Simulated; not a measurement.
Geometry optimisation, DFT PBEsol, scalar-relativistic, plane waves, PAW.

Input:

```yaml
crystal:
  lattice:
    - [0.0, 4.4112, 4.4112]
    - [4.4112, 0.0, 4.4112]
    - [4.4112, 4.4112, 0.0]
  atoms:
    - { symbol: Mg, position: [0.0, 0.0, 0.0] }
    - { symbol: O, position: [0.25, 0.25, 0.25] }
    - { symbol: Mg, position: [0.0, 0.0, 0.5] }
    - { symbol: O, position: [0.25, 0.25, 0.75] }
    - { symbol: Mg, position: [0.0, 0.5, 0.0] }
    - { symbol: O, position: [0.25, 0.75, 0.25] }
    - { symbol: Mg, position: [0.0, 0.5, 0.5] }
    - { symbol: O, position: [0.25, 0.75, 0.75] }
    - { symbol: Mg, position: [0.5, 0.0, 0.0] }
    - { symbol: O, position: [0.75, 0.25, 0.25] }
    - { symbol: Mg, position: [0.5, 0.0, 0.5] }
    - { symbol: O, position: [0.75, 0.25, 0.75] }
    - { symbol: Mg, position: [0.5, 0.5, 0.0] }
    - { symbol: O, position: [0.75, 0.75, 0.25] }
    - { symbol: Mg, position: [0.5, 0.5, 0.5] }
    - { symbol: O, position: [0.75, 0.75, 0.75] }
    - { symbol: F, position: [0.3819823, 0.3705366, 0.3834439], spin: 1.0 }
magnetization:
  spin_polarized: true
basis:
  ecutwfc: 420.0
kpoints:
  mp_grid: { grid: [3, 3, 3] }
hamiltonian:
  xc: pbesol
  pseudopotentials: { kind: paw, paw: { folder: soft_1 } }
scf:
  occupations: { method: gaussian, width: 0.02 }
  lower_state_search: "off"
relax:
  f_tol: 0.03
  max_steps: 60
  adjacent_minimum: "off"
```

Launched with:

```bash
$ dft run input.yaml --threads 4 --pin off --max-ram 10240MiB --backend cpu --events-out ev --progress --plain --runs-dir out
```

**Question.** Where does it end, and by what steps?

**Answer.** The run converged. Limits of this set-up: PAW files made for another functional, a small cell, in which the defect meets its images, a typed lattice constant that wasn't relaxed here. After 9 steps the energy has fallen by 3.334 eV; F17 moved furthest, 0.58 Å.

```
step  energy less start (eV)  largest force component (eV/Å)  accepted
   0                  0.0000                           3.301       yes
   1                 -2.1209                           1.337       yes
   2                 -2.6781                           0.673       yes
   3                 -2.8522                           0.635       yes
   4                 -3.1582                           0.855       yes
   5                 -3.2222                           0.702       yes
   6                 -3.3007                           0.350       yes
   7                 -3.3298                           0.091       yes
   8                 -3.3319                           0.067       yes
   9                 -3.3336                           0.015       yes
```

```xyz
17
Lattice="0.0000 4.4112 4.4112 4.4112 0.0000 4.4112 4.4112 4.4112 0.0000" Properties=species:S:1:pos:R:3
Mg -0.087 -0.019 -0.087
O 2.183 2.145 2.180
Mg 2.170 2.049 0.034
O 4.752 4.401 1.866
Mg 2.293 -0.015 2.293
O 4.436 2.137 4.433
Mg 4.393 2.334 2.229
O 6.622 4.351 4.405
Mg 0.036 2.052 2.168
O 1.861 4.400 4.757
Mg 2.047 4.420 2.043
O 4.393 6.492 4.392
Mg 2.227 2.334 4.396
O 4.408 4.348 6.620
Mg 4.579 4.432 4.574
O 6.636 6.488 6.635
F 3.309 3.961 3.316
```

Whether the end is a true minimum wasn't checked by a vibrational analysis.

Run time: 70 s on 4 threads of Arm Neoverse V2 (shared host), peak memory 0.76 GiB.
